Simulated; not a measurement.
# GePH₂+ (triplet): correlated methods under varied settings, part 2 of 2

Gaussian basis; the settings change from run to run. The steps go on from the part before.

## Step 6: BCCD/STO-3G

in.yaml reads:

```yaml
crystal:
  periodic: [false, false, false]
  atoms:
    - {symbol: Ge, position_ang: [0.000000, 0.000000, 0.820452]}
    - {symbol: P, position_ang: [0.000000, 0.000000, -1.749476]}
    - {symbol: H, position_ang: [0.000000, 1.065765, -2.683586]}
    - {symbol: H, position_ang: [0.000000, -1.065765, -2.683586]}
basis:
  gaussian: {orbitals: STO-3G}
total_charge: 1
magnetization: {spin_polarized: true, initial_magnetization: 2}
hamiltonian: {xc: {name: B3LYP}}
correlation: {method: bccd, electrons: all}
output: {forces: true}
```

Started as:

```bash
> dft run in.yaml --threads 1 --pin off --events-out ev --progress --plain --max-ram 2393MiB
```

Output, cut to the lines that bear on the results:

```text
Functional definition: B3LYP
  name "B3LYP"
  cite "Stephens, Devlin, Chabalowski & Frisch, J. Phys. Chem. 98, 11623 (1994) doi:10.1021/j100096a001"
  cite "Becke, Phys. Rev. A 38, 3098 (1988) doi:10.1103/PhysRevA.38.3098"
  cite "Lee, Yang & Parr, Phys. Rev. B 37, 785 (1988) doi:10.1103/PhysRevB.37.785"
  cite "Vosko, Wilk & Nusair, Can. J. Phys. 58, 1200 (1980) doi:10.1139/p80-159"
[...]
291 factors; integrals over basis functions are off by at most 1.4e-5 eV
[...]
mean field -65072.46310171 eV, -2391.3689112882 hartree, gradient 2.0e-6 eV, S^2 2.020663; 10 other end points of the search recorded, 0 dependent functions left out
reference -65022.87900381 eV, -2389.5467292997 hartree; 25, 23 occupied and 4, 6 virtual orbitals, 291 factors
second order -1.51723675 eV of doubles, -0.51110105 eV of singles
cycle   1  -2.49692982 eV  change   -4.7e-1 eV  update   7.4e-2
[...]
cycle  21  -2.80144222 eV  change   -8.0e-8 eV  update   5.3e-8
[...]
Total energy: -65025.68044604 eV, -2389.6496804025 hartree
Atom 0 at     0.000000     0.000000     0.820452 Å, force     0.000000     0.000000    -0.841322 eV/Å
Atom 1 at     0.000000     0.000000    -1.749476 Å, force     0.000000    -0.000000     0.101916 eV/Å
Atom 2 at     0.000000     1.065765    -2.683586 Å, force    -0.000000     0.077461     0.369703 eV/Å
Atom 3 at     0.000000    -1.065765    -2.683586 Å, force    -0.000000    -0.077461     0.369703 eV/Å
Dipole moment:    -0.000000    -0.000000    -0.427375 e Å
```

It took 8 s on 1 thread of Intel Xeon 6975P-C, shared host.

From the report: ⟨S²⟩ of the determinant 2.021 (pure triplet: 2.00); correlation -2.8014 eV; largest double amplitude 0.10.

## Step 7: MRCISD+Q(relaxed)(4,3)/STO-3G

Changes to in.yaml since step 6:

```diff
@@ -10,5 +10,4 @@
 total_charge: 1
-magnetization: {spin_polarized: true, initial_magnetization: 2}
-hamiltonian: {xc: {name: B3LYP}}
-correlation: {method: bccd, electrons: all}
-output: {forces: true}
+magnetization: {spin_polarized: false, initial_magnetization: 2}
+correlation: {method: fic_mrcisd_q_relaxed, electrons: outside_noble_gas, active_space: {window: {electrons: 4, orbitals: 3}}}
+accuracy: high
```

Launched as before.

Output, cut to the lines that bear on the results:

```text
Functional definition: HF
  name "HF"
  cite "Fock, Z. Phys. 61, 126 (1930) doi:10.1007/BF01340294"
  parent pbe
[...]
402 factors; integrals over basis functions are off by at most 9.7e-9 eV
[...]
mean field -65023.56456476 eV, -2389.5719231997 hartree, gradient 8.8e-9 eV, S^2 2.000000; 6 other end points of the search recorded, 0 dependent functions left out
reference -65023.56456476 eV, -2389.5719231997 hartree; 25, 23 occupied and 4, 6 virtual orbitals, 402 factors
state -65023.56456476 eV, -2389.5719231997 hartree
contracted CI cycle   1: correlation 0.00000000 eV, 0.0000000000 hartree, residual 7.75e0 eV
contracted CI cycle   2: correlation -1.88646850 eV, -0.0693264387 hartree, residual 1.41e0 eV
contracted CI cycle   3: correlation -1.95544080 eV, -0.0718611241 hartree, residual 3.76e-1 eV
contracted CI cycle   4: correlation -1.96049220 eV, -0.0720467594 hartree, residual 1.22e-1 eV
contracted CI cycle   5: correlation -1.96099568 eV, -0.0720652621 hartree, residual 3.36e-2 eV
contracted CI cycle   6: correlation -1.96103912 eV, -0.0720668582 hartree, residual 1.15e-2 eV
contracted CI cycle   7: correlation -1.96104477 eV, -0.0720670661 hartree, residual 4.20e-3 eV
contracted CI cycle   8: correlation -1.96104536 eV, -0.0720670877 hartree, residual 1.47e-3 eV
contracted CI cycle   9: correlation -1.96104545 eV, -0.0720670909 hartree, residual 4.22e-4 eV
contracted CI cycle  10: correlation -1.96104545 eV, -0.0720670912 hartree, residual 1.18e-4 eV
contracted CI cycle  11: correlation -1.96104545 eV, -0.0720670912 hartree, residual 3.42e-5 eV
contracted CI cycle  12: correlation -1.96104545 eV, -0.0720670912 hartree, residual 1.25e-5 eV
contracted CI cycle  13: correlation -1.96104545 eV, -0.0720670912 hartree, residual 3.73e-6 eV
state -65023.56456476 eV, -2389.5719231997 hartree; corrected -65025.67351841 eV, -2389.6494258171 hartree
WARN: 1 active orbitals are nearly empty or full. The corrections depend on them more than the energy does, and are more stable in an active space without them
Total energy: -65025.67351841 eV, -2389.6494258171 hartree
```

Run time: 0.96 s. Hardware: 1 thread of Intel Xeon 6975P-C, shared host.

From the report: 2 determinants; active occupations 2.00, 1.00, 1.00. The report marks this result as in doubt.

## Step 8: NEVPT2(10,7)/cc-pVDZ

Changes to in.yaml since step 7:

```diff
@@ -8,6 +8,5 @@
 basis:
-  gaussian: {orbitals: STO-3G}
+  gaussian: {orbitals: cc-pVDZ}
 total_charge: 1
 magnetization: {spin_polarized: false, initial_magnetization: 2}
-correlation: {method: fic_mrcisd_q_relaxed, electrons: outside_noble_gas, active_space: {window: {electrons: 4, orbitals: 3}}}
-accuracy: high
+correlation: {method: sc_nevpt2, electrons: outside_noble_gas, active_space: {window: {electrons: 10, orbitals: 7}}}
```

Launched as before.

Output, cut to the lines that bear on the results:

```text
Functional definition: HF
  name "HF"
  cite "Fock, Z. Phys. 61, 126 (1930) doi:10.1007/BF01340294"
  parent pbe
[...]
609 factors; integrals over basis functions are off by at most 1.4e-3 eV
[...]
mean field -65767.88522272 eV, -2416.9252028613 hartree, gradient 2.4e-6 eV, S^2 2.000000; 7 other end points of the search recorded, 0 dependent functions left out
reference -65767.88522272 eV, -2416.9252028613 hartree; 25, 23 occupied and 30, 32 virtual orbitals, 609 factors
state -65768.29229481 eV, -2416.9401624847 hartree
state -65768.29229481 eV, -2416.9401624847 hartree; corrected -65771.74521881 eV, -2417.0670551012 hartree
state -65768.28178346 eV, -2416.9397761995 hartree
state -65768.28178346 eV, -2416.9397761995 hartree; corrected -65771.72053298 eV, -2417.0661479136 hartree
state -65768.29229481 eV, -2416.9401624847 hartree; corrected -65771.74521881 eV, -2417.0670551012 hartree
Total energy: -65771.74521881 eV, -2417.0670551012 hartree
```

It took 6 s on 1 thread of Intel Xeon 6975P-C, shared host.

From the report: 92 determinants; active occupations 2.00, 2.00, 1.99, 1.97, 1.00, 1.00, 0.04.

## Step 9: MP2 on ROHF/cc-pVDZ

Changes to in.yaml since step 8:

```diff
@@ -11,2 +11,3 @@
 magnetization: {spin_polarized: false, initial_magnetization: 2}
-correlation: {method: sc_nevpt2, electrons: outside_noble_gas, active_space: {window: {electrons: 10, orbitals: 7}}}
+correlation: {method: mp2, electrons: valence}
+accuracy: high
```

The command is unchanged.

Output, cut to the lines that bear on the results:

```text
Functional definition: HF
  name "HF"
  cite "Fock, Z. Phys. 61, 126 (1930) doi:10.1007/BF01340294"
  parent pbe
[...]
1109 factors; integrals over basis functions are off by at most 4.4e-9 eV
[...]
mean field -65767.88527482 eV, -2416.9252047760 hartree, gradient 2.2e-8 eV, S^2 2.000000; 7 other end points of the search recorded, 0 dependent functions left out
[...]
14 core orbitals not correlated: weight in the atoms' cores, before any rotation towards them, 1.000 or more for the frozen orbitals, at most 0.000 for the correlated occupied ones
reference -65767.88527482 eV, -2416.9252047760 hartree; 11, 9 occupied and 30, 32 virtual orbitals, 1109 factors
second order -4.55679600 eV of doubles, -0.11827534 eV of singles
Total energy: -65772.56034616 eV, -2417.0970104787 hartree
```

Run time: 3.8 s. Hardware: 1 thread of Intel Xeon 6975P-C, shared host.

## Step 10: MP2 on ROHF/cc-pVDZ

Changes to in.yaml since step 9:

```diff
@@ -11,3 +11,3 @@
 magnetization: {spin_polarized: false, initial_magnetization: 2}
-correlation: {method: mp2, electrons: valence}
-accuracy: high
+correlation: {method: mp2, electrons: outside_noble_gas}
+output: {forces: true}
```

The command is unchanged.

Output, cut to the lines that bear on the results:

```text
Functional definition: HF
  name "HF"
  cite "Fock, Z. Phys. 61, 126 (1930) doi:10.1007/BF01340294"
  parent pbe
[...]
609 factors; integrals over basis functions are off by at most 1.4e-3 eV
[...]
mean field -65767.88522272 eV, -2416.9252028613 hartree, gradient 2.4e-6 eV, S^2 2.000000; 7 other end points of the search recorded, 0 dependent functions left out
[...]
19 core orbitals not correlated: weight in the atoms' cores, before any rotation towards them, 1.000 or more for the frozen orbitals, at most 0.000 for the correlated occupied ones
reference -65767.88522272 eV, -2416.9252028613 hartree; 6, 4 occupied and 30, 32 virtual orbitals, 609 factors
second order -4.13956786 eV of doubles, -0.11535724 eV of singles
[...]
Total energy: -65772.14014781 eV, -2417.0815684743 hartree
Atom 0 at     0.000000     0.000000     0.820452 Å, force    -0.000000     0.000000    -0.213413 eV/Å
Atom 1 at     0.000000     0.000000    -1.749476 Å, force     0.000000    -0.000000    -0.399148 eV/Å
Atom 2 at     0.000000     1.065765    -2.683586 Å, force    -0.000000     0.211358     0.306280 eV/Å
Atom 3 at     0.000000    -1.065765    -2.683586 Å, force    -0.000000    -0.211358     0.306280 eV/Å
Dipole moment:    -0.000000     0.000000    -0.414345 e Å
```

Wall time 2.6 s (1 thread of Intel Xeon 6975P-C, shared host).

## Step 11: The runs in one table

Where basis and cores are those of an earlier UCCSDT(Q)/cc-pVDZ run (-65773.3616 eV), and the state is the same kind, the miss against it is given. † marks a result that the program doubts.

```csv
level,correlated,functions,energy (eV),from UCCSDT(Q) (meV),time
BCCD on ROHF/STO-3G,outside noble gas,29,-65025.6195,,1.2 s
MP2 on ROHF/cc-pVDZ,valence,55,-65772.5603,,2.2 s
"MRCISD+Q(2,6)/STO-3G",valence,29,-65025.6848,,0.78 s
CCSDT(Q) on UHF/STO-3G,outside noble gas,29,-65025.6482,,3.8 s
BCCD/STO-3G (on B3LYP orbitals),all,29,-65025.6804,,8 s
"MRCISD+Q(relaxed)(4,3)/STO-3G †",outside noble gas,29,-65025.6735,,0.96 s
"NEVPT2(10,7)/cc-pVDZ",outside noble gas,55,-65771.7452,1616.3,6 s
MP2 on ROHF/cc-pVDZ,valence,55,-65772.5603,,3.8 s
MP2 on ROHF/cc-pVDZ,outside noble gas,55,-65772.1401,1221.4,2.6 s
```

## Step 12: Results

This closing draws on all 2 parts.

| quantity | value |
| --- | --- |
| runs | 9 |
| quickest | MRCISD+Q(2,6)/STO-3G, 0.78 s |
| slowest | BCCD/STO-3G (on B3LYP orbitals), 8 s |

**Reading.** Total energies in different bases, with other cores or another treatment of relativity can't be set against each other. BCCD/STO-3G (on B3LYP orbitals) took 10 times as long as MRCISD+Q(2,6)/STO-3G; the jobs differ in more than the method. Among the correlated runs with a miss given, it spans +1221 to +1616 meV.
